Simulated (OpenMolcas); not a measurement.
# Rh⁴⁺ among point charges: CASSCF and CASPT2 levels and susceptibility, part 2 of 2

Aim: the splitting of the states of Rh⁴⁺ in the field of 6 point charges, its lowest levels with spin-orbit coupling and its magnetic susceptibility.

OpenMolcas 26.06; ANO-RCC-VDZP, DKH2, active space 5 electrons in 5 orbitals (4d), orbitals: per spin and parity. Surroundings: 6 point charges of -1.7 e arranged as a tetragonal octahedron (D4h), 2.05 Å from the ion, with the axial distance 1.845 Å.

## 7. CASPT2: IPEA 0.25, imaginary shift 0.1 (closed shells correlated: 4s 4p)

Contents of a.inp:

```
>>> COPY JOB001 $Project.JobIph
&CASPT2
Multistate=1 1
Frozen=8 6
IPEA=0.25
Imaginary=0.1
MaxIter=60
WThr=0.0 0.3 0.05
PrWF=0.5
NoMix
>>> COPY JOB002 $Project.JobIph
&CASPT2
Multistate=24 1 2 3 4 5 6 7 8 9 10 11 12 13 14 15 16 17 18 19 20 21 22
23 24
NoMult
Frozen=8 6
IPEA=0.25
Imaginary=0.1
MaxIter=60
WThr=0.0 0.3 0.05
PrWF=0.5
NoMix
>>> COPY JOB003 $Project.JobIph
&CASPT2
Multistate=75 1 2 3 4 5 6 7 8 9 10 11 12 13 14 15 16 17 18 19 20 21 22
23 24 25 26 27 28 29 30 31 32 33 34 35 36 37 38 39 40 41 42 43 44 45 46
47 48 49 50 51 52 53 54 55 56 57 58 59 60 61 62 63 64 65 66 67 68 69 70
71 72 73 74 75
NoMult
Frozen=8 6
IPEA=0.25
Imaginary=0.1
MaxIter=60
WThr=0.0 0.3 0.05
PrWF=0.5
NoMix
```

The log of the run:

```text
Orbital specifications:
      -----------------------

      Symmetry species                           1   2
                                                ag  au
      Frozen orbitals                            8   6
      Inactive orbitals                          1   3
      Active orbitals                            5   0
      Secondary orbitals                         7  13
      Deleted orbitals                           0   0
      Number of basis functions                 21  22
Type of calculation                        SS-CASPT2
      Fock operator                              state-specific
      IPEA shift                                 0.25
      Real shift                                 0.00
      Imaginary shift                            0.10
      The input orbitals will be transformed to quasi-canonical
Reference energy:       -4787.8898697277
      E2 (Non-variational):      -0.2353959932
      Shift correction:          -0.0000981299
      E2 (Variational):          -0.2354941230
      Total energy:           -4788.1253638507
      Residual norm:              0.0000002166
      Reference weight:           0.95545
      Contributions to the CASPT2 correlation energy
      Active & Virtual Only:         -0.0510791276
      One Inactive Excited:          -0.1199702557
      Two Inactive Excited:          -0.0643466098
::    CASPT2 Root  1     Total energy:  -4788.12536385
Orbital specifications:
      -----------------------

      Symmetry species                           1   2
                                                ag  au
      Frozen orbitals                            8   6
      Inactive orbitals                          1   3
      Active orbitals                            5   0
      Secondary orbitals                         7  13
      Deleted orbitals                           0   0
      Number of basis functions                 21  22
Type of calculation                        SS-CASPT2
      Fock operator                              state-specific
      IPEA shift                                 0.25
      Real shift                                 0.00
      Imaginary shift                            0.10
      The input orbitals will be transformed to quasi-canonical
Reference energy:       -4787.7737047906
      E2 (Non-variational):      -0.2435373748
      Shift correction:          -0.0001044428
      E2 (Variational):          -0.2436418176
      Total energy:           -4788.0173466082
      Residual norm:              0.0000001243
      Reference weight:           0.95414
      Contributions to the CASPT2 correlation energy
      Active & Virtual Only:         -0.0546379881
      One Inactive Excited:          -0.1211657383
      Two Inactive Excited:          -0.0677336484
Reference energy:       -4787.7737047906
      E2 (Non-variational):      -0.2435373653
      Shift correction:          -0.0001044427
      E2 (Variational):          -0.2436418080
      Total energy:           -4788.0173465986
      Residual norm:              0.0000001243
      Reference weight:           0.95414
      Contributions to the CASPT2 correlation energy
      Active & Virtual Only:         -0.0546379773
      One Inactive Excited:          -0.1211657360
      Two Inactive Excited:          -0.0677336519
::    CASPT2 Root  1     Total energy:  -4788.01734661
::    CASPT2 Root  2     Total energy:  -4788.01734660
::    CASPT2 Root  3     Total energy:  -4788.01264283
::    CASPT2 Root  4     Total energy:  -4788.01006962
::    CASPT2 Root  5     Total energy:  -4788.00016800
::    CASPT2 Root  6     Total energy:  -4788.00027046
::    CASPT2 Root  7     Total energy:  -4788.00027046
::    CASPT2 Root  8     Total energy:  -4787.99694733
::    CASPT2 Root  9     Total energy:  -4787.99610259
::    CASPT2 Root 10     Total energy:  -4787.98449008
::    CASPT2 Root 11     Total energy:  -4787.97888646
::    CASPT2 Root 12     Total energy:  -4787.97888645
::    CASPT2 Root 13     Total energy:  -4787.97715233
::    CASPT2 Root 14     Total energy:  -4787.97117455
::    CASPT2 Root 15     Total energy:  -4787.96250008
::    CASPT2 Root 16     Total energy:  -4787.95775541
::    CASPT2 Root 17     Total energy:  -4787.95775541
::    CASPT2 Root 18     Total energy:  -4787.91667695
::    CASPT2 Root 19     Total energy:  -4787.91525106
::    CASPT2 Root 20     Total energy:  -4787.91525106
::    CASPT2 Root 21     Total energy:  -4787.90608788
::    CASPT2 Root 22     Total energy:  -4787.90608788
::    CASPT2 Root 23     Total energy:  -4787.90277473
::    CASPT2 Root 24     Total energy:  -4787.88310542
Orbital specifications:
      -----------------------

      Symmetry species                           1   2
                                                ag  au
      Frozen orbitals                            8   6
      Inactive orbitals                          1   3
      Active orbitals                            5   0
      Secondary orbitals                         7  13
      Deleted orbitals                           0   0
      Number of basis functions                 21  22
Type of calculation                        SS-CASPT2
      Fock operator                              state-specific
      IPEA shift                                 0.25
      Real shift                                 0.00
      Imaginary shift                            0.10
      The input orbitals will be transformed to quasi-canonical
Reference energy:       -4787.7243345541
      E2 (Non-variational):      -0.2443486000
      Shift correction:          -0.0001018721
      E2 (Variational):          -0.2444504721
      Total energy:           -4787.9687850262
      Residual norm:              0.0000004755
      Reference weight:           0.95438
      Contributions to the CASPT2 correlation energy
      Active & Virtual Only:         -0.0531408380
      One Inactive Excited:          -0.1251748830
      Two Inactive Excited:          -0.0660328791
Reference energy:       -4787.7243345541
      E2 (Non-variational):      -0.2443485988
      Shift correction:          -0.0001018721
      E2 (Variational):          -0.2444504709
      Total energy:           -4787.9687850250
      Residual norm:              0.0000004755
      Reference weight:           0.95438
      Contributions to the CASPT2 correlation energy
      Active & Virtual Only:         -0.0531408371
      One Inactive Excited:          -0.1251748826
      Two Inactive Excited:          -0.0660328791
::    CASPT2 Root  1     Total energy:  -4787.96878503
::    CASPT2 Root  2     Total energy:  -4787.96878502
::    CASPT2 Root  3     Total energy:  -4787.96314632
::    CASPT2 Root  4     Total energy:  -4787.95569161
::    CASPT2 Root  5     Total energy:  -4787.95453845
::    CASPT2 Root  6     Total energy:  -4787.95453845
::    CASPT2 Root  7     Total energy:  -4787.95001848
::    CASPT2 Root  8     Total energy:  -4787.95042786
::    CASPT2 Root  9     Total energy:  -4787.95042786
::    CASPT2 Root 10     Total energy:  -4787.94841354
::    CASPT2 Root 11     Total energy:  -4787.94637048
::    CASPT2 Root 12     Total energy:  -4787.94274314
::    CASPT2 Root 13     Total energy:  -4787.93783965
::    CASPT2 Root 14     Total energy:  -4787.93505148
::    CASPT2 Root 15     Total energy:  -4787.93505147
::    CASPT2 Root 16     Total energy:  -4787.93683452
::    CASPT2 Root 17     Total energy:  -4787.93339261
::    CASPT2 Root 18     Total energy:  -4787.93148554
::    CASPT2 Root 19     Total energy:  -4787.93065531
::    CASPT2 Root 20     Total energy:  -4787.92477215
::    CASPT2 Root 21     Total energy:  -4787.92021127
::    CASPT2 Root 22     Total energy:  -4787.92021127
::    CASPT2 Root 23     Total energy:  -4787.91499558
::    CASPT2 Root 24     Total energy:  -4787.91499558
::    CASPT2 Root 25     Total energy:  -4787.91510425
::    CASPT2 Root 26     Total energy:  -4787.91289365
::    CASPT2 Root 27     Total energy:  -4787.90563840
::    CASPT2 Root 28     Total energy:  -4787.90167209
::    CASPT2 Root 29     Total energy:  -4787.90080753
::    CASPT2 Root 30     Total energy:  -4787.89912655
```

Time for this run: 11 s (1 thread, shared host).

SS-CASPT2: lowest energy less the reference's lowest, -0.2355 hartree; reference weights 0.945 to 0.955.

States without spin-orbit coupling:

| state | degeneracy | E (cm-1) | free-ion L (%) |
| --- | --- | --- | --- |
| 6A1 | 1 | 0 | S (100) |
| 4E | 2 | 23707 | G (67) |
| 4B2 | 1 | 24739 | G (76) |
| 4A2 | 1 | 25304 | G (73) |
| 4E | 2 | 27455 | G (97) |
| 4B1 | 1 | 27477 | G (96) |
| 4A1 | 1 | 28184 | G (100) |
| 4A1 | 1 | 28370 | G (100) |
| 4B2 | 1 | 30918 | D (75) |
| 4E | 2 | 32148 | D (72) |
| 4B1 | 1 | 32529 | D (93) |
| 4A1 | 1 | 33841 | D (100) |
| 2E | 2 | 34365 | I (51) |
| 2B2 | 1 | 35603 | I (59) |
| 4A2 | 1 | 35744 | P (74) |
| 4E | 2 | 36786 | P (57) |
| 2B1 | 1 | 37239 | I (74) |
| 2E | 2 | 37492 | I (72) |
| 2E | 2 | 38394 | I (76) |
| 2A2 | 1 | 38484 | I (80) |
| 2A1 | 1 | 38836 | I (77) |
| 2B2 | 1 | 39285 | I (82) |
| 2B1 | 1 | 40081 | I (90) |
| 2A1 | 1 | 41157 | I (99) |

With spin-orbit coupling:

```
E (cm-1)  Degeneracy  Label  2S+1               g
       0           2   E3/2     6  0.08 0.08 9.98
      11           2   E3/2     6  0.08 0.08 5.99
      17           2   E1/2     6  2.00 5.99 5.99
   23040           2   E3/2     4  1.45 1.45 6.64
   23060           2   E3/2     4  1.99 1.99 3.22
   23630           2   E1/2     4  0.18 1.11 1.11
   24230           2   E1/2     4  1.09 1.09 3.98
   24480           2   E3/2     4  1.34 1.34 1.51
   24490           2   E1/2     4  0.08 0.08 7.17
   25090           2   E3/2     4  0.78 0.78 3.56
   25270           2   E1/2     4  1.49 3.81 3.81
   27110           2   E3/2     4  1.33 2.21 2.21
   27450           2   E3/2     4  0.47 2.79 2.79
   27500           2   E1/2     4  2.17 2.17 6.86
   27540           2   E1/2     4  3.10 3.10 3.17
   27580           2   E3/2     4  3.02 3.30 3.30
   27590           2   E1/2     4  0.92 0.92 3.74
   28030           2   E3/2     4  0.12 0.12 6.31
   28170           2   E1/2     4  1.94 3.65 3.65
   28380           2   E1/2     4  1.98 4.09 4.09
   28390           2   E3/2     4  0.10 0.10 5.50
   30090           2   E3/2     4  2.99 2.99 4.20
   30870           2   E1/2     4  0.13 0.13 6.65
   30950           2   E3/2     4  0.66 2.64 2.64
```

Powder χT (cm³ K/mol): 3.43 at 2 K, 3.82 at 5 K, 4.14 at 10 K, 4.30 at 20 K, 4.35 at 50 K, 4.36 at 100 K, 4.36 at 150 K, 4.36 at 200 K, 4.36 at 250 K, 4.36 at 300 K.

## 8. The methods side by side

A. CASSCF
B. SS-CASPT2, IPEA 0.25, imaginary shift 0.1 (closed shells correlated: 4s 4p)

| method | ground state | first gap with spin-orbit (cm-1) | χT at 300 K |
| --- | --- | --- | --- |
| A | 6A1 | 7.5 | 4.37 |
| B | 6A1 | 11.0 | 4.36 |

## 9. What came out

The summary covers parts 1 to 2.

```
                 quantity                                                                        value
                   method  SS-CASPT2, IPEA 0.25, imaginary shift 0.1 (closed shells correlated: 4s 4p)
   spin-free ground state                                              6A1, 1-fold in its orbital part
             lowest level                                            2-fold E3/2, g = 0.08, 0.08, 9.98
               next level                                                                    11.0 cm⁻¹
              χT at 300 K                                                               4.36 cm³ K/mol
effective moment at 300 K                                                                      5.91 μB
```

Cost by method:

```csv
method,time of its own steps,time with the reference
A. CASSCF,39 s,39 s
"B. SS-CASPT2, IPEA 0.25, imaginary shift 0.1, +4s 4p",11 s,50 s
```

Times are of one thread on a shared host.

The spin-free ground state (6A1) comes to 100 % from free-ion S terms and keeps the highest spin of the shell. χT at 300 K is 4.36, against 4.39 cm³ K/mol for the spin alone, as a half-filled shell (L = 0) has no orbital moment. An active space of the d shell alone favours high spin; real ions in strong fields can be low spin. The field of point charges can differ much from that of real complexes. With metal d orbitals alone active, the gaps between spin states are rough; where two lie within a few thousand cm-1, their order is open. This is an electrostatic model: the charges have no orbitals.

Of two timed runs behind this, the shorter needed 11 s of wall time and the longer 39 s, on one thread (processor not recorded).
